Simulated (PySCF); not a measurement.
**SnSe (SMILES [Se][Sn]) at wB97X/def2-TZVP (core potential)**

Aim: the energy change on altering one bond length of SnSe at wB97X/def2-TZVP (core potential), from 2 runs. The job is set up through a Python script.

The results are computed with PySCF 2.14.0.

1 further run of the same task is left out (set aside as unsound or not needed). Runs told in other sessions of the task aren't counted.

## Step 1: The system as given

The species is SnSe (2 atoms), meant as a singlet with charge 0. SMILES: `[Se][Sn]`. The shape comes from GFN2-xTB, which is rough for such elements, and wasn't checked as a minimum.

Bond lengths: Se1–Sn2 2.338 Å.

## Step 2: A single-point energy at wB97X/def2-TZVP (core potential)

input.py reads:

```python
# SnSe
from pyscf import gto, dft

mol = gto.M(
    atom='''
Se     0.000000     0.000000     0.000000
Sn     0.000000     0.000000     4.418822
''',
    verbose=4,
    charge=0,
    max_memory=1860,
    unit='bohr',
    ecp={'Sn': 'def2-svp'},
    basis='def2-tzvp',
)

myscf = dft.RKS(mol)
myscf.xc = 'wb97x'
myscf.conv_tol = 1e-10
myscf.grids.level = 5
myscf.kernel()
if not myscf.converged:
    myscf = myscf.newton().run(myscf.mo_coeff, myscf.mo_occ)

etot = myscf.e_tot
print(f'total energy: {etot:.8f} hartree')
```

On the command line:

```
$ OMP_NUM_THREADS=1 python input.py
```

The log of the run:

```text
<dir> SyntaxWarning: invalid escape sequence '\W'
  S = {(paw_set(r)[0], bool(re.search(r"spin_orbit\W+true|paw_fr", str((r.get("files") or {}).get("input") or "")) or re.search("(?i)spin.orbit\W+(value\W+)?(true|yes)|value\W+spin-orbit", json.dumps(r.get("inputs"), default=str)))) for r in records}

PySCF version 2.14.0

[INPUT] num. atoms = 2
[INPUT] num. electrons = 56
[INPUT] charge = 0
[INPUT] spin (= nelec alpha-beta = 2S) = 0
[INPUT] symmetry False subgroup None
[INPUT] Mole.unit = bohr
[INPUT] Symbol           X                Y                Z      unit          X                Y                Z       unit  Magmom
[INPUT]  1 Se     0.000000000000   0.000000000000   0.000000000000 AA    0.000000000000   0.000000000000   0.000000000000 Bohr   0.0
[INPUT]  2 Sn     0.000000000000   0.000000000000   2.338339901512 AA    0.000000000000   0.000000000000   4.418822000000 Bohr   0.0

nuclear repulsion = 169.275883934678
number of shells = 32
number of NR pGTOs = 194
number of NR cGTOs = 98
basis = def2-tzvp
ecp = {'Sn': 'def2-svp'}

******** <class 'pyscf.dft.rks.RKS'> ********
method = RKS
initial guess = minao
damping factor = 0
level_shift factor = 0
DIIS = <class 'pyscf.scf.diis.CDIIS'>
diis_start_cycle = 1
diis_space = 8
diis_damp = 0
SCF conv_tol = 1e-10
SCF conv_tol_grad = None
SCF max_cycles = 50
direct_scf = True
direct_scf_tol = 1e-13
XC library pyscf.dft.libxc version 7.0.0
    S. Lehtola, C. Steigemann, M. J.T. Oliveira, and M. A.L. Marques.,  SoftwareX 7, 1–5 (2018)
XC functionals = wb97x
radial grids:
    Treutler-Ahlrichs [JCP 102, 346 (1995); DOI:10.1063/1.469408] (M4) radial grids

becke partition: Becke, JCP 88, 2547 (1988); DOI:10.1063/1.454033
pruning grids: <function nwchem_prune>
grids dens level: 5
symmetrized grids: False
atomic radii adjust function: <function treutler_atomic_radii_adjust>
small_rho_cutoff = 0
Set gradient conv threshold to 1e-05
Initial guess from minao.
tot grids = 91744
init E= -2578.1640002356
  HOMO = -0.661711152821698  LUMO = -0.498153386740244  gap/eV = 4.45063
cycle= 1 E= -2614.46179210503  delta_E= -36.3  |g|= 2.65  |ddm|= 30.4
  HOMO = -0.0748596965607118  LUMO = 0.0302816958927614  gap/eV = 2.86104
cycle= 2 E= -2613.97434342994  delta_E= 0.487  |g|= 3.33  |ddm|= 8.49
  HOMO = -0.278905753397791  LUMO = -0.0108130902016377  gap/eV = 7.29517
cycle= 3 E= -2615.95804478918  delta_E= -1.98  |g|= 0.275  |ddm|= 5.11
  HOMO = -0.328185731858881  LUMO = -0.0315371309221459  gap/eV = 8.07222
cycle= 4 E= -2615.97603490007  delta_E= -0.018  |g|= 0.0975  |ddm|= 0.641
  HOMO = -0.333901656750336  LUMO = -0.0296148446984888  gap/eV = 8.28007
cycle= 5 E= -2615.97738070354  delta_E= -0.00135  |g|= 0.0158  |ddm|= 0.0996
  HOMO = -0.3347364350567  LUMO = -0.0307184972327638  gap/eV = 8.27275
cycle= 6 E= -2615.97759081354  delta_E= -0.00021  |g|= 0.00483  |ddm|= 0.0652
  HOMO = -0.334090359183642  LUMO = -0.0304250214352181  gap/eV = 8.26315
cycle= 7 E= -2615.97762347957  delta_E= -3.27e-05  |g|= 0.00192  |ddm|= 0.021
  HOMO = -0.334224320155441  LUMO = -0.0305501342652325  gap/eV = 8.26340
cycle= 8 E= -2615.97762893632  delta_E= -5.46e-06  |g|= 0.000546  |ddm|= 0.00852
  HOMO = -0.334131471741765  LUMO = -0.0305293570894381  gap/eV = 8.26143
cycle= 9 E= -2615.97762919104  delta_E= -2.55e-07  |g|= 0.000194  |ddm|= 0.00176
  HOMO = -0.334166111726439  LUMO = -0.0305228931754191  gap/eV = 8.26255
cycle= 10 E= -2615.97762920976  delta_E= -1.87e-08  |g|= 6.66e-05  |ddm|= 0.000528
  HOMO = -0.334157546533467  LUMO = -0.0305255479332139  gap/eV = 8.26225
cycle= 11 E= -2615.97762921141  delta_E= -1.65e-09  |g|= 2.05e-05  |ddm|= 0.000128
  HOMO = -0.33416042679944  LUMO = -0.0305267080695383  gap/eV = 8.26229
cycle= 12 E= -2615.97762921151  delta_E= -1e-10  |g|= 1.73e-06  |ddm|= 4e-05
  HOMO = -0.334160509984263  LUMO = -0.0305269984881434  gap/eV = 8.26229
cycle= 13 E= -2615.97762921152  delta_E= -1.14e-11  |g|= 2.81e-07  |ddm|= 1.13e-05
  HOMO = -0.334160491998754  LUMO = -0.0305270477839683  gap/eV = 8.26229
Extra cycle  E= -2615.97762921151  delta_E= 9.09e-12  |g|= 1.79e-07  |ddm|= 1.69e-06
converged SCF energy = -2615.97762921151
total energy: -2615.97762921 hartree
```

Run time: 28 s. Hardware: 1 thread of Arm Neoverse V1, shared host; peak memory 0.47 GiB.

## Step 3: The distorted shape at the same level

geometry.xyz reads:

```xyz
2

Se     0.000000     0.000000    -0.350760
Sn     0.000000     0.000000     2.338340
```

calc.py reads:

```python
from pyscf import gto, dft

mol = gto.M(
    atom='geometry.xyz',
    spin=0,
    ecp={'Sn': 'def2-svp'},
    basis='def2-tzvp',
    verbose=3,
    max_memory=1860,
)

mf = dft.RKS(mol, xc='wb97x')
mf.conv_tol = 1e-10
mf.grids.level = 5
mf.kernel()
if not mf.converged:
    mf = mf.newton().run(mf.mo_coeff, mf.mo_occ)

e_tot = mf.e_tot
print('Final energy', e_tot)
```

On the command line:

```
$ OMP_NUM_THREADS=1 python calc.py
```

The log of the run:

```text
<dir> SyntaxWarning: invalid escape sequence '\W'
  S = {(paw_set(r)[0], bool(re.search(r"spin_orbit\W+true|paw_fr", str((r.get("files") or {}).get("input") or "")) or re.search("(?i)spin.orbit\W+(value\W+)?(true|yes)|value\W+spin-orbit", json.dumps(r.get("inputs"), default=str)))) for r in records}
converged SCF energy = -2615.93945727912
Final energy -2615.9394572791243
```

It took 29 s on 1 thread of Arm Neoverse V1, shared host; peak memory 0.47 GiB.

## Step 4: What came out

At wB97X/def2-TZVP (core potential):

| quantity | value |
| --- | --- |
| first shape: total energy | -2615.97763 Eh |
| first shape: dipole moment | 3.50 D |
| first shape: HOMO energy | -9.09 eV |
| first shape: LUMO energy | -0.83 eV |
| first shape: HOMO–LUMO gap | 8.26 eV |
| distorted shape: total energy | -2615.93946 Eh |
| distorted shape: dipole moment | 5.25 D |
| distorted shape: HOMO energy | -8.32 eV |
| distorted shape: LUMO energy | -1.50 eV |
| distorted shape: HOMO–LUMO gap | 6.82 eV |
| energy change with the Se1–Sn2 bond stretched from 2.338 to 2.689 Å | 1.039 eV |

**Reading.** With the Se1–Sn2 bond stretched from 2.338 to 2.689 Å the energy rises by 1.04 eV (24 kcal/mol). The first shape isn't relaxed at this level, so the change isn't measured from a minimum.
